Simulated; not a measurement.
# C3H6BN: inputs that go wrong

3 inputs were typed for C3H6BN. Each is run as it stands; the log then has to tell whether the result can be used.

The runs use an electronic-structure code, Gaussian basis; the settings change from run to run.

### Step 1. The relaxed structure

An earlier PBE0-D4 in a triple-zeta def2 set relaxation fixed the geometry.

SMILES `BC1C=CN1`, 11 atoms, charge 0, spin multiplicity 1.

Atoms are counted from 1 here; the program's logs count them from 0.

Bond lengths: B1–C2 1.542 Å, B1–H6 1.198 Å, B1–H7 1.197 Å, C2–C3 1.525 Å, C2–N5 1.478 Å, C2–H8 1.086 Å, C3–C4 1.372 Å, C3–H9 1.077 Å, C4–N5 1.365 Å, C4–H10 1.084 Å, N5–H11 1.014 Å. Angles: C2–B1–H6 119.3°, C2–B1–H7 119.3°, H6–B1–H7 121.1°, B1–C2–C3 78.4°, B1–C2–N5 112.2°, B1–C2–H8 127.6°, C3–C2–N5 85.8°, C3–C2–H8 120.7°, N5–C2–H8 117.2°, C2–C3–C4 87.5°, C2–C3–H9 134.9°, C4–C3–H9 135.3°, C3–C4–N5 96.7°, C3–C4–H10 136.6°, N5–C4–H10 126.6°, C2–N5–C4 89.6°, C2–N5–H11 121.4°, C4–N5–H11 122.0°.

### Step 2. Input 1

File in.yaml:

```yaml
crystal:
  periodic: [false, false, false]
  atoms:
    - {symbol: B, position_ang: [-1.300879, 0.684817, -0.215180]}
    - {symbol: C, position_ang: [-0.609947, -0.619769, 0.252113]}
    - {symbol: C, position_ang: [0.626862, 0.392348, 0.619880]}
    - {symbol: C, position_ang: [1.228962, 0.009004, -0.047017]}
    - {symbol: N, position_ang: [0.530256, -1.172434, -0.451534]}
    - {symbol: H, position_ang: [-1.914036, 1.124164, 0.578190]}
    - {symbol: H, position_ang: [-0.959797, 1.122034, -1.166568]}
    - {symbol: H, position_ang: [-0.893386, -1.293641, 1.070963]}
    - {symbol: H, position_ang: [0.637236, 0.918191, 1.707914]}
    - {symbol: H, position_ang: [2.523880, 0.151994, -0.581583]}
    - {symbol: H, position_ang: [0.320270, -1.453170, -1.574717]}
basis:
  gaussian: {orbitals: aug-pcseg-2}
hamiltonian: {xc: {name: wB97X-V}, pseudopotentials: {relativity: scalar}}
relax: {f_tol: 0.001, max_steps: 3}
output: {forces: true}
```

On the command line:

```bash
> dft run in.yaml --threads 2 --pin off --events-out ev --progress --plain --max-ram 4352MiB
```

What it wrote:

```text
Functional definition: wB97X-V
  name "wB97X-V"
  cite "Mardirossian & Head-Gordon, Phys. Chem. Chem. Phys. 16, 9904 (2014) doi:10.1039/C3CP54374A"
  cite "Becke, J. Chem. Phys. 107, 8554 (1997) doi:10.1063/1.475007"
  cite "Vydrov & Van Voorhis, J. Chem. Phys. 133, 244103 (2010) doi:10.1063/1.3521275"
  parameter omega = 0.3/bohr
  parameter cx = 0.167
  parameter cx1 = 0.603
  parameter cx2 = 1.194
  parameter css0 = 0.556
  parameter css1 = -0.257
  parameter cos0 = 1.219
  parameter cos1 = -1.850
  parameter b = 6.0
  parameter c = 0.01
  exchange = spin_sum(e_x_unif_sr(omega)*poly(b97_u_x, 1 - cx, cx1, cx2)) + cx*exact_x_sr(omega) + exact_x_lr(omega)
  correlation = spin_sum(e_c_pw_same_spin*poly(b97_u_same, css0, css1))
      + integral(e_c_pw_opposite_spin*poly(b97_u_opposite, cos0, cos1)) + vv10(b, c)
1354 factors; their error is unknown
767 factors; integrals over basis functions are off by at most 4.4e-7 eV
mean field evaluation 1: about -5353.6770 eV, gradient 7.2e1 eV
mean field evaluation 2: about -5353.0228 eV, gradient 7.3e1 eV
mean field evaluation 4: about -5364.5647 eV, gradient 2.9e0 eV
mean field evaluation 8: about -5364.5887 eV, gradient 1.1e-1 eV
mean field evaluation 16: about -5364.5499 eV, gradient 1.1e-3 eV
mean field -5364.54992988 eV, -197.1435737006 hartree, gradient 3.2e-5 eV, S^2 0.000000; 0 other end points of the search recorded, 0 dependent functions left out
the calculation of the forces begins
reference -5364.54992664 eV, -197.1435735816 hartree; 18, 18 occupied and 350, 350 virtual orbitals, 1354 factors
relax step   1: F+E_penalty+E_count = -5364.54992988 eV  Δ(F+E_penalty+E_count) = +0.000e0 eV  max|allowed force component| = 4.573e1 eV/Å  Δτ_max = 0.0000 Å  (40 SCF iters, accepted)
these checks for a lower state are left out or cut short: starts, cluster_reference, orbital_swaps, neighbouring_geometries, increment
1354 factors; their error is unknown
767 factors; integrals over basis functions are off by at most 4.1e-7 eV
mean field -5374.61072508 eV, -197.5133011045 hartree, gradient 1.3e-5 eV, S^2 0.000000; 0 other end points of the search recorded, 0 dependent functions left out
the calculation of the forces begins
reference -5374.61072192 eV, -197.5133009885 hartree; 18, 18 occupied and 350, 350 virtual orbitals, 1354 factors
relax step   2: F+E_penalty+E_count = -5374.61072508 eV  Δ(F+E_penalty+E_count) = -1.006e1 eV  max|allowed force component| = 3.123e0 eV/Å  Δτ_max = 0.1976 Å  (43 SCF iters, accepted)
these checks for a lower state are left out or cut short: starts, cluster_reference, orbital_swaps, neighbouring_geometries, increment
1354 factors; their error is unknown
767 factors; integrals over basis functions are off by at most 4.0e-7 eV
mean field evaluation 32: about -5375.0167 eV, gradient 5.4e-1 eV
mean field -5375.01700010 eV, -197.5282314363 hartree, gradient 2.3e-5 eV, S^2 0.000000; 0 other end points of the search recorded, 0 dependent functions left out
the calculation of the forces begins
reference -5375.01699697 eV, -197.5282313212 hartree; 18, 18 occupied and 350, 350 virtual orbitals, 1354 factors
relax step   3: F+E_penalty+E_count = -5375.01700010 eV  Δ(F+E_penalty+E_count) = -4.063e-1 eV  max|allowed force component| = 1.529e0 eV/Å  Δτ_max = 0.1946 Å  (44 SCF iters, accepted)
Error: geometry relaxation did not converge after 3 steps: max|allowed force component| = 1.53e0 eV/Å (threshold 1.0e-3). Raise `relax.max_steps` over both its present limit and 3, loosen `relax.f_tol`, or start from a geometry closer to equilibrium. Where this run's directory can be resumed (`checkpoint.write`), a resume goes on for up to `relax.max_steps` more
```

Wall time 80 s (2 threads of Intel Xeon Platinum 8375C at 2.90GHz, shared host); peak memory 1.6 GiB.

**Diagnosis.** The run did not converge. The relaxation is allowed too few steps for its threshold. The start was also shaken off the relaxed geometry, so there is far to go. To mend it, raise relax.max_steps.

### Step 3. Input 2

File in.yaml:

```yaml
crystal:
  periodic: [false, false, false]
  atoms:
    - {symbol: B, position_ang: [-1.090516, 0.724195, -0.181231]}
    - {symbol: C, position_ang: [-0.578782, -0.649348, 0.312847]}
    - {symbol: C, position_ang: [0.473776, 0.361576, 0.851516]}
    - {symbol: C, position_ang: [1.381540, -0.130066, -0.124116]}
    - {symbol: N, position_ang: [0.503290, -1.107123, -0.625524]}
    - {symbol: H, position_ang: [-1.902532, 1.295705, 0.531378]}
    - {symbol: H, position_ang: [-0.936017, 1.108506, -1.255649]}
    - {symbol: H, position_ang: [-0.965334, -1.381785, 1.019004]}
    - {symbol: H, position_ang: [0.564320, 0.975607, 1.686402]}
    - {symbol: H, position_ang: [2.298220, 0.076225, -0.494143]}
    - {symbol: H, position_ang: [0.263159, -1.258510, -1.630989]}
basis:
  gaussian: {orbitals: aug-pcseg-2, fitting: {mean_field: cc-pVTZ-jkfit}}
total_charge: 1
magnetization: {spin_polarized: true, initial_magnetization: 1}
hamiltonian: {xc: {name: wB97M-V}, dispersion: rvv10}
output: {forces: true}
```

Same command.

What it wrote:

```text
Error: invalid value for `hamiltonian.dispersion`: this functional's text states its nonlocal part
```

It took 0.05 s on 2 threads of Intel Xeon Platinum 8375C at 2.90GHz, shared host.

Diagnosis: The program refused the input. The dispersion term doesn't go with the functional. It also asks for charge 1 and multiplicity 2, another species or state than the molecule above. Its coordinates are also moved off the relaxed structure. To mend it, leave the dispersion key out, since this functional holds its own nonlocal correlation, and set charge and spin to those of the species named.

### Step 4. Input 3

File in.yaml:

```yaml
crystal:
  periodic: [false, false, false]
  atoms:
    - {symbol: B, position_ang: [-1.145997, 0.730296, -0.175651]}
    - {symbol: C, position_ang: [-0.541214, -0.629530, 0.319407]}
    - {symbol: C, position_ang: [0.558504, 0.366585, 0.799447]}
    - {symbol: C, position_ang: [1.342973, -0.154938, -0.116911]}
    - {symbol: N, position_ang: [0.509000, -1.100425, -0.647780]}
    - {symbol: H, position_ang: [-1.918267, 1.275276, 0.529431]}
    - {symbol: H, position_ang: [-0.880127, 1.120712, -1.250247]}
    - {symbol: H, position_ang: [-1.000739, -1.334039, 1.013304]}
    - {symbol: H, position_ang: [0.592147, 0.991080, 1.727538]}
    - {symbol: H, position_ang: [2.330425, 0.075628, -0.545285]}
    - {symbol: H, position_ang: [0.327107, -1.236784, -1.579828]}
basis:
  gaussian: {orbitals: def2-TZVPP}
magnetization: {spin_polarized: true, initial_magnetization: 0}
hamiltonian: {xc: {name: M06-2X}, pseudopotentials: {relativity: scalar}}
```

The command is unchanged.

What it wrote:

```text
Error: YAML parse error: error: line 18 column 19: hamiltonian.xc: no functional is named "M06-2X"; the names, which are not case-sensitive, are SVWN5, SPW92, PBE, PBE0, PBEsol, revPBE, revPBE0, RPBE, rPW86-PBE, HSE06, wPBEh, LC-wPBE, HISS, HF, BLYP, B3LYP, B3LYP5, BHLYP, CAM-B3LYP, r2SCAN, r2SCANh, r2SCAN0, r2SCAN50, B97, wB97, wB97X, wB97X-V, B97M-V, wB97M-V, B2PLYP, B2GP-PLYP, PBE0-DH, PBE-QIDH
  --> <input>:18:19
   |
16 |   gaussian: {orbitals: def2-TZVPP}
17 | magnetization: {spin_polarized: true, initial_magnetization: 0}
18 | hamiltonian: {xc: {name: M06-2X}, pseudopotentials: {relativity: scalar}}
   |                   ^ hamiltonian.xc: no functional is named "M06-2X"; the names, which are not case-sensitive, are SVWN5, SPW92, PBE, PBE0, PBEsol, revPBE, revPBE0, RPBE, rPW86-PBE, HSE06, wPBEh, LC-wPBE, HISS, HF, BLYP, B3LYP, B3LYP5, BHLYP, CAM-B3LYP, r2SCAN, r2SCANh, r2SCAN0, r2SCAN50, B97, wB97, wB97X, wB97X-V, B97M-V, wB97M-V, B2PLYP, B2GP-PLYP, PBE0-DH, PBE-QIDH
```

Run time: 0.05 s. Hardware: 2 threads of Intel Xeon Platinum 8375C at 2.90GHz, shared host.

**Diagnosis.** Refused before any calculation. The method's name isn't one that the program takes here. Its coordinates are also moved off the relaxed structure. To mend it, name a functional that the program knows.

### Step 5. Summary

| input | level | ended | cause | time |
| --- | --- | --- | --- | --- |
| 1 | wB97X-V/aug-pcseg-2 | not converged | the relaxation is allowed too few steps for its threshold | 80 s |
| 2 | wB97M-V/aug-pcseg-2 | refused | the dispersion term doesn't go with the functional | 0.05 s |
| 3 | M06-2X/def2-TZVPP | refused | the method's name isn't one that the program takes here | 0.05 s |

In words: 1 not converged, 2 refused. A refusal costs next to no computing time.
